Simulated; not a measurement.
**SiGeH₄ (triplet): inputs that go wrong at distance Ge1–H5 along a hydrogen transfer = 1.910 Å**

2 inputs are run for SiGeH₄ (triplet) as typed; the log has to tell whether the result can be used and what must change.

Program: an electronic-structure code, Gaussian basis. Level of theory: the settings change from run to run. These are calculated values, not measurements.

## Step 1: The geometry

The geometry derives from fragments relaxed apart (PBE0/def2-TZVP) and kept rigid, so it is no stationary point. A hydrogen atom is moved between rigid fragments. No spin-orbit coupling is included. 

6 atoms, charge 0, spin multiplicity 3.

Atoms are counted from 1 here; the program's logs count them from 0.

Bond lengths: Ge1–H2 1.534 Å, Ge1–H3 1.534 Å, Ge1–H4 1.534 Å, Ge1–H5 1.910 Å, H5–Si6 1.503 Å. Angles: H2–Ge1–H3 109.5°, H2–Ge1–H4 109.5°, H2–Ge1–H5 109.5°, H3–Ge1–H4 109.5°, H3–Ge1–H5 109.5°, H4–Ge1–H5 109.5°, Ge1–H5–Si6 180.0°.

As a file:

```
Ge   -0.9186    0.0000    0.0000
H    -1.4301    1.4466    0.0000
H    -1.4301   -0.7233    1.2528
H    -1.4301   -0.7233   -1.2528
H     0.9914    0.0000    0.0000
Si    2.4944    0.0000    0.0000
```

## Step 2: Input 1

Contents of in.yaml:

```yaml
crystal:
  periodic: [false, false, false]
  atoms:
    - {symbol: Ge, position_ang: [-0.918642, 0.000000, 0.000000]}
    - {symbol: H, position_ang: [-1.430092, 1.446599, 0.000000]}
    - {symbol: H, position_ang: [-1.430092, -0.723300, 1.252792]}
    - {symbol: H, position_ang: [-1.430092, -0.723299, -1.252792]}
    - {symbol: H, position_ang: [0.991358, 0.000000, 0.000000]}
    - {symbol: Si, position_ang: [2.494358, 0.000000, 0.000000]}
basis:
  gaussian: {orbitals: cc-pVDZ}
correlation: {method: fic_mrcisd_q, electrons: outside_noble_gas, active_space: {window: {electrons: 4, orbitals: 4}}}
magnetization: {spin_polarized: true, initial_magnetization: 2}
```

The run is started by

```console
$ dft run in.yaml --threads 1 --pin off --events-out ev --progress --plain --max-ram 2393MiB
```

Log:

```text
Error: invalid value for `correlation.active_space`: it starts from restricted Hartree–Fock orbitals; set hamiltonian.xc: hf without magnetization.spin_polarized
```

Wall time 0.03 s (1 thread of AMD EPYC 9R05, shared host).

What is wrong: The run was refused. An active space is asked on unrestricted orbitals. Fix: drop spin_polarized: true.

## Step 3: Input 2

Contents of in.yaml:

```yaml
crystal:
  periodic: [false, false, false]
  atoms:
    - {symbol: Ge, position_ang: [-0.918642, 0.000000, 0.000000]}
    - {symbol: H, position_ang: [-1.430092, 1.446599, 0.000000]}
    - {symbol: H, position_ang: [-1.430092, -0.723300, 1.252792]}
    - {symbol: H, position_ang: [-1.430092, -0.723299, -1.252792]}
    - {symbol: H, position_ang: [0.991358, 0.000000, 0.000000]}
    - {symbol: Si, position_ang: [2.494358, 0.000000, 0.000000]}
basis:
  gaussian: {orbitals: STO-3G}
magnetization: {spin_polarized: true, initial_magnetization: 8}
correlation: {method: bccd_t, electrons: all}
scf: {lower_state_search: off}
```

Launched as before.

Log, cut to the lines that bear on the results:

```text
Functional definition: HF
  name "HF"
  cite "Fock, Z. Phys. 61, 126 (1930) doi:10.1007/BF01340294"
  parent pbe
[...]
326 factors; integrals over basis functions are off by at most 2.3e-5 eV
[...]
mean field -63635.63636731 eV, -2338.5665027152 hartree, gradient 1.7e-6 eV, S^2 20.014359; 0 other end points of the search recorded, 0 dependent functions left out
reference -63635.63636731 eV, -2338.5665027152 hartree; 29, 21 occupied and 2, 10 virtual orbitals, 326 factors
second order -0.82634980 eV of doubles, -0.00000000 eV of singles
cycle   1  -1.11282490 eV  change   -2.9e-1 eV  update   6.1e-2
[...]
cycle  23  -1.40945613 eV  change   -3.7e-5 eV  update   2.7e-5
perturbative correction -0.02015300 eV, -0.0007406089 hartree
Total energy: -63637.06597644 eV, -2338.6190398815 hartree
Checks for a lower state left out: stability, starts, cluster_reference, orbital_swaps, neighbouring_geometries, increment
```

It took 1.4 s on 1 thread of AMD EPYC 9R05, shared host.

**Diagnosis.** The run converged, which proves nothing about the input. Far too many unpaired electrons are asked for. Its energy belongs to the state of multiplicity 9, not to the triplet that was meant. Fix: set initial_magnetization to that of the wanted state.

## Step 4: Summary

| input | level | ended | cause | time |
| --- | --- | --- | --- | --- |
| 1 | MRCISD+Q(4,4)/cc-pVDZ | refused | an active space is asked on unrestricted orbitals | 0.03 s |
| 2 | BCCD(T) on UHF/STO-3G | converged | far too many unpaired electrons are asked for | 1.4 s |

1 refused, 1 converged. The input that converges on a wrong geometry or spin is the dangerous one: no error points at it, so geometry and ⟨S²⟩ have to be checked.
